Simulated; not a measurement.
# Cd: stress in a strained cell

Aim: deform Cd (equal xx and yy strain of -1 %) and compute stress, forces and field gradients with LAPW, PAW and all-electron datasets made for the crystal.

Computed with an electronic-structure code (DFT PBEsol, scalar-relativistic, unless a step's input says otherwise).

## 1. The structure to begin with

The structure is hexagonal, space group P6_3/mmc (No. 194). Conventional cell: a = 2.979 Å, b = 2.979 Å, c = 5.618 Å, α = 90.00°, β = 90.00°, γ = 120.00°. Around Cd (site symmetry -6m2) lie 12 Cd at 2.98 to 3.29 Å.

Structure file:

```cif
data_structure
_symmetry_space_group_name_H-M 'P 1'
_symmetry_Int_Tables_number 1
_cell_length_a 2.9789
_cell_length_b 2.9789
_cell_length_c 5.6177
_cell_angle_alpha 90.000
_cell_angle_beta 90.000
_cell_angle_gamma 120.000
_cell_volume 43.17
loop_
_atom_site_label
_atom_site_type_symbol
_atom_site_fract_x
_atom_site_fract_y
_atom_site_fract_z
_atom_site_occupancy
Cd1 Cd 0.33333 0.66667 0.25000 1
Cd2 Cd 0.66667 0.33333 0.75000 1
```

Atoms are numbered in the order of the input: Cd1, Cd2.

## 2. After the deformation

Space group P6_3/mmc before, P6_3/mmc after.

## 3. LAPW, all electrons

input.yaml reads:

```yaml
crystal:
  lattice:
    - [2.949083783, 0.0, 0.0]
    - [-1.4745418915, 2.5539814739, 0.0]
    - [0.0, 0.0, 5.61765]
  atoms:
    - { symbol: Cd, position: [0.3333333333, 0.6666666667, 0.25] }
    - { symbol: Cd, position: [0.6666666667, 0.3333333333, 0.75] }
kpoints:
  mp_grid: { grid: [14, 14, 7] }
  band_path:
    path:
      - [0.0, 0.0, 0.0]
      - [0.5, 0.0, 0.0]
      - [0.3333333333, 0.3333333333, 0.0]
      - [0.0, 0.0, 0.0]
      - [0.0, 0.0, 0.5]
      - [0.5, 0.0, 0.5]
      - [0.3333333333, 0.3333333333, 0.5]
      - [0.0, 0.0, 0.5]
      - [0.5, 0.0, 0.5]
    npoints: 5
scf:
  occupations: { method: fermi_dirac, width: 0.05 }
hamiltonian:
  xc: pbesol
  pseudopotentials: { kind: all_electron, lapw: { basis_error: 0.00025 } }
output:
  forces: true
  stress: true
  eigenvalues: true
```

The run is started by

```bash
dft run input.yaml --threads 1 --pin off --max-ram 3072MiB --backend cpu --events-out ev --progress --plain --runs-dir out
```

The program printed (excerpt; [...] marks lines left out):

```text
LAPW: plane waves up to 8.330 Å⁻¹, error target 2.5e-4 eV per atom; small_component_spin mean_spin; Cd in spheres of 1.475 Å, 20 of its electrons in bands, Dirac shells []
[...]
Pseudopotentials: kind: all_electron
Pseudopotential: Cd, LAPW, valence charge 20, Koelling and Harmon's equation, gaussian nucleus
Functional definition: PBEsol
[...]
Crystal: 2 atoms, lattice volume = 42.312 Å³
Basis set: ecut = 264.38830407724 eV, 411 PW (Γ), exchange–correlation at level 2
Bands: 24, of which v1, the nominal top of the filled ones, is band 20 counted from 1 (19 counted from 0)
Symmetry: 24 space group operations
Space group: P63/mmc (ITA 194), of the structure as read, at distance tolerance 3.5e-5 Å
k-points: 96 of 1372
[...]
SCF iter   1: F=—  HF=-304330.270808 eV  |F-HF|=—  |Δ(HF+E_count)|=         —  Δρ=1.50e-2  dr2=7.07e-2  ethr=1.76e-4  ⟨swp⟩=3.0  Hψ=15696  notcnv=0
[...]
SCF iter   8: F=-304330.121709 eV  HF=-304330.121709 eV  |F-HF|=1.16e-8  |Δ(HF+E_count)|=   1.58e-7  Δρ=8.37e-6  dr2=3.35e-8  ethr=2.13e-9  ⟨swp⟩=2.0  Hψ=6644  notcnv=0
[...]
NSCF: frozen V_eff on 41 k-points
SCF converged after 8 iterations
Free energy (F): -304330.121709 eV
[...]
E sigma→0 (E₀):  -304330.118446 eV
Entropy (-TS):   -0.006526 eV (-3.263 meV/atom)
Fermi energy:    16.080019 eV
[...]
--- Forces (eV/Å), atoms counted from 1 ---
  atom   1  Cd    -0.00000000     0.00000000     0.00000000
  atom   2  Cd     0.00000000     0.00000000     0.00000000
[...]
--- Stress (GPa, compression-positive) ---
        0.263126       0.000000       0.000000
        0.000000       0.263126       0.000000
        0.000000       0.000000      -0.914937
  P = ⅓ Tr σ = -0.1296 GPa (-1.296 kbar)
--- Band table (eV; the first three rows and the last of 96) ---
  k-point 0: bands = ["-86.9256", "-86.9244", "-48.0168", "-47.9964", "-47.9744", "-47.9744", "-47.9723", "-47.9723", "6.1210", "6.3827", "6.8145", "6.8145", "6.8661", "6.8661", "7.0548", "7.3870", "7.3870", "7.6394", "7.6394", "12.8661", "12.9399", "26.2234", "29.9129", "30.8754"]
[...]
```

Run time: 13 s. Hardware: 1 thread of Intel Xeon 6975P-C (Granite Rapids), shared host; peak memory 0.48 GiB.

This run gives: pressure -0.13 GPa; no gap.

## 4. PAW on the default files

input.yaml reads:

```yaml
crystal:
  lattice:
    - [2.949083783, 0.0, 0.0]
    - [-1.4745418915, 2.5539814739, 0.0]
    - [0.0, 0.0, 5.61765]
  atoms:
    - { symbol: Cd, position: [0.3333333333, 0.6666666667, 0.25] }
    - { symbol: Cd, position: [0.6666666667, 0.3333333333, 0.75] }
kpoints:
  mp_grid: { grid: [14, 14, 7] }
scf:
  occupations: { method: fermi_dirac, width: 0.05 }
hamiltonian:
  xc: pbesol
  pseudopotentials: { kind: paw }
output:
  forces: true
  stress: true
  eigenvalues: true
  efg: { contact_densities: true }
```

The run is started by

```bash
dft run input.yaml --threads 1 --pin off --max-ram 3072MiB --backend cpu --events-out ev --progress --plain --runs-dir out
```

The program printed (excerpt; [...] marks lines left out):

```text
Cd: output.efg is read without spin–orbit coupling, which moves field gradients at and beside such atoms by some per cent and up to a factor of two; PAW files take it under magnetization.noncollinear and magnetization.spin_orbit
[...]
Pseudopotentials: kind: paw
Pseudopotential: Cd, paw, valence charge 20, recommended cutoff 420 eV (normal)
Functional definition: PBEsol
[...]
Crystal: 2 atoms, lattice volume = 42.312 Å³
Basis set: ecut = 420 eV, 835 PW (Γ), exchange–correlation on 40×40×80 points (8 copies of the dense FFT grid, shifted against one another)
Bands: 24, of which v1, the nominal top of the filled ones, is band 20 counted from 1 (19 counted from 0)
Symmetry: 24 space group operations
Space group: P63/mmc (ITA 194), of the structure as read, at distance tolerance 3.5e-5 Å
k-points: 96 of 1372
[...]
Free energy (F): -16368.112100 eV
[...]
E sigma→0 (E₀):  -16368.108836 eV
Entropy (-TS):   -0.006528 eV (-3.264 meV/atom)
Fermi energy:    14.919170 eV
[...]
--- Forces (eV/Å), atoms counted from 1 ---
  atom   1  Cd     0.00000000    -0.00000000     0.00000000
  atom   2  Cd    -0.00000000     0.00000000     0.00000000
[...]
--- Stress (GPa, compression-positive) ---
        0.273195      -0.000000       0.000000
       -0.000000       0.273195       0.000000
        0.000000       0.000000      -0.909461
  P = ⅓ Tr σ = -0.1210 GPa (-1.210 kbar)
--- PAW observables at the nuclei: V_zz in 10²¹ V/m², potentials from the cell's mean, atoms counted from 1 ---
  atom   1  Cd V_zz =    +8.365088   η = 0.0000   by run symmetry: allowed
            electrostatic potential = -7710.490788 V   contact ρ = 1034417.630764 e/Å³
  atom   2  Cd V_zz =    +8.365088   η = 0.0000   by run symmetry: allowed
            electrostatic potential = -7710.490788 V   contact ρ = 1034417.630764 e/Å³
--- Band table (eV; the first three rows and the last of 96) ---
[... band rows left out ...]
[...]
```

It took 2.3 s on 1 thread of Intel Xeon 6975P-C (Granite Rapids), shared host; peak memory 0.43 GiB.

Result: pressure -0.12 GPa; no gap; Vzz Cd1 8.37 (η = 0.00) (10²¹ V/m²).

## 5. All-electron PAW on datasets made for the crystal

Edit input.yaml of step 4 so:

```diff
@@ -14,3 +14,3 @@
   xc: pbesol
-  pseudopotentials: { kind: paw }
+  pseudopotentials: { kind: all_electron, datasets: crystal }
 output:
```

The run is started by

```bash
dft run input.yaml --threads 1 --pin off --max-ram 3072MiB --backend cpu --events-out ev --progress --plain --runs-dir out
```

The program printed (excerpt; [...] marks lines left out):

```text
[...]
band count auto-derived: 17 (N_el = 24.0; filled up to band 12; 16 by the electrons, moments and atoms)
Cd: output.efg is read without spin–orbit coupling, which moves field gradients at and beside such atoms by some per cent and up to a factor of two; PAW files take it under magnetization.noncollinear and magnetization.spin_orbit
[...]
Pseudopotentials: kind: all_electron
Pseudopotential: Cd, paw, valence charge 12, recommended cutoff 260 eV (normal), Koelling and Harmon's equation, gaussian nucleus
Functional definition: PBEsol
[...]
Crystal: 2 atoms, lattice volume = 42.312 Å³
Basis set: ecut = 260 eV, 399 PW (Γ), exchange–correlation on 32×32×60 points (8 copies of the dense FFT grid, shifted against one another)
Bands: 17, of which v1, the nominal top of the filled ones, is band 12 counted from 1 (11 counted from 0)
Symmetry: 24 space group operations
[...]
--- Forces (eV/Å), atoms counted from 1 ---
  atom   1  Cd     0.00000000    -0.00000000     0.00000000
  atom   2  Cd     0.00000000     0.00000000     0.00000000
[...]
--- Stress (GPa, compression-positive) ---
        0.265342      -0.000000       0.000000
       -0.000000       0.265342       0.000000
        0.000000       0.000000      -0.915462
  P = ⅓ Tr σ = -0.1283 GPa (-1.283 kbar)
--- PAW observables at the nuclei: V_zz in 10²¹ V/m², potentials from the cell's mean, atoms counted from 1 ---
  atom   1  Cd V_zz =    +8.567898   η = 0.0000   by run symmetry: allowed
            electrostatic potential = -7708.555174 V   contact ρ = 1034387.763678 e/Å³
  atom   2  Cd V_zz =    +8.567898   η = 0.0000   by run symmetry: allowed
            electrostatic potential = -7708.555174 V   contact ρ = 1034387.763678 e/Å³
--- Band table (eV; the first three rows and the last of 96) ---
  k-point 0: bands = ["6.1210", "6.3828", "6.8144", "6.8144", "6.8660", "6.8660", "7.0548", "7.3870", "7.3870", "7.6394", "7.6394", "12.8661", "12.9399", "26.2234", "29.9126"]
[...]
```

It took 5.1 s on 1 thread of Intel Xeon 6975P-C (Granite Rapids), shared host; peak memory 0.44 GiB.

This run gives: pressure -0.13 GPa; no gap; Vzz Cd1 8.57 (η = 0.00) (10²¹ V/m²).

## 6. Side by side

Stress (GPa, compression positive):

```csv
method,xx,yy,zz,yz,xz,xy
LAPW,0.26,0.26,-0.91,0.00,0.00,0.00
PAW,0.27,0.27,-0.91,0.00,0.00,0.00
crystal datasets,0.27,0.27,-0.92,0.00,0.00,0.00
```

```
          method  pressure (GPa)  Vzz Cd1 (10²¹ V/m²)  SCF cycles, all passes
            LAPW           -0.13                    –                       8
             PAW           -0.12                 8.37                       6
crystal datasets           -0.13                 8.57                       8
```

## 7. Summary of results

```
                                 quantity                                              value
                                 pressure  LAPW -0.13, PAW -0.12, crystal datasets -0.13 GPa
largest shear or deviatoric stress (LAPW)                                           0.79 GPa
```

What this shows: The largest part of the stress beyond the pressure is 0.79 GPa in size, in the zz component; the atoms are carried along and not relaxed. No run of the undeformed cell stands beside it, so the pressure holds what the given cell had before the change. PAW: stress within 0.01 GPa of LAPW. Crystal datasets: stress within 0.01 GPa of LAPW.
